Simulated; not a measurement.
A first try at a comparison of functionals at one structure of Ga3Cu, space group Pm-3m, using the Python package of the program (0.2.0).

`run_xc.py`
```python
import dft

CUTOFF = 650
KSPACING = 0.29
SMEARING = "Marzari-Vanderbilt"
SIGMA = 0.15

cell = (
    dft.Lattice.of((4.035333, 0.0, 0.0), (0.0, 4.035333, 0.0), (0.0, 0.0, 4.035333))
    .atom("Ga", (0.0, 0.5, 0.5))
    .atom("Ga", (0.5, 0.0, 0.5))
    .atom("Ga", (0.5, 0.5, 0.0))
    .atom("Cu", (0.0, 0.0, 0.0))
)

job = (
    cell.calculation()
    .pseudopotentials("paw")
    .basis(CUTOFF)
    .kpoints(spacing=KSPACING)
    .occupations(SMEARING, width=SIGMA)
    .stress()
)

rows = []
for value in ["pbesol", "lda", "blyp"]:
    report = job.functional(value).run(threads=1, pin="off").report
    rows.append((value, report["free_energy_ev"] / len(report["lattice"]["sites"]), report.n_iterations, sum(report["stress_gpa"][i][i] for i in range(3)) / 3, report["n_kpoints"]))

print("  functional   F/atom (eV)    iterations       P (GPa)      k-points")
for row in rows:
    print(f"{str(row[0]):>12s}  {row[1]:12.5f}  {row[2]:12d}  {row[3]:12.3f}  {row[4]:12d}")
```

Output of `python run_xc.py`:
```text
Traceback (most recent call last):
  File "run_xc.py", line 28, in <module>
    rows.append((value, report["free_energy_ev"] / len(report["lattice"]["sites"]), report.n_iterations, sum(report["stress_gpa"][i][i] for i in range(3)) / 3, report["n_kpoints"]))
                                                                                    ^^^^^^^^^^^^^^^^^^^
AttributeError: 'dict' object has no attribute 'n_iterations'
```

Find the fault and give the corrected script.

The fault: the report is a dict and is read by key. Mended:

```diff
--- before
+++ after
@@ -27,3 +27,3 @@
     report = job.functional(value).run(threads=1, pin="off").report
-    rows.append((value, report["free_energy_ev"] / len(report["lattice"]["sites"]), report.n_iterations, sum(report["stress_gpa"][i][i] for i in range(3)) / 3, report["n_kpoints"]))
+    rows.append((value, report["free_energy_ev"] / len(report["lattice"]["sites"]), report["n_iterations"], sum(report["stress_gpa"][i][i] for i in range(3)) / 3, report["n_kpoints"]))
```

The mended script runs so:

`python run_xc.py` gives:
```text
  functional   F/atom (eV)    iterations       P (GPa)      k-points
      pbesol   -4454.52434             7        -3.723            20
         lda   -4419.04740             7        -6.361            20
        blyp   -4503.01533             9         6.798            20
```

Caveats:
- The run is spin-unpolarised.
- BLYP can be off by several per cent in the lattices of metals, and by several GPa in the pressure at a fixed cell.
- The mesh is modest for a metal, so energies can be off by several to tens of meV an atom and pressures by half a GPa or more; differences at equal mesh fare better.
- Pressure is positive in compression.
- The structure comes from a database of computed cells and needn't be a stable or known phase.
- Total energies of different functionals can't be compared; pressures, moments and gaps at this one structure can.
- It ran for 17 s on 1 thread of Arm Neoverse V1 (shared host), peak memory 0.46 GiB.

(Lines on the test bed's own set-up are left out of the output.)
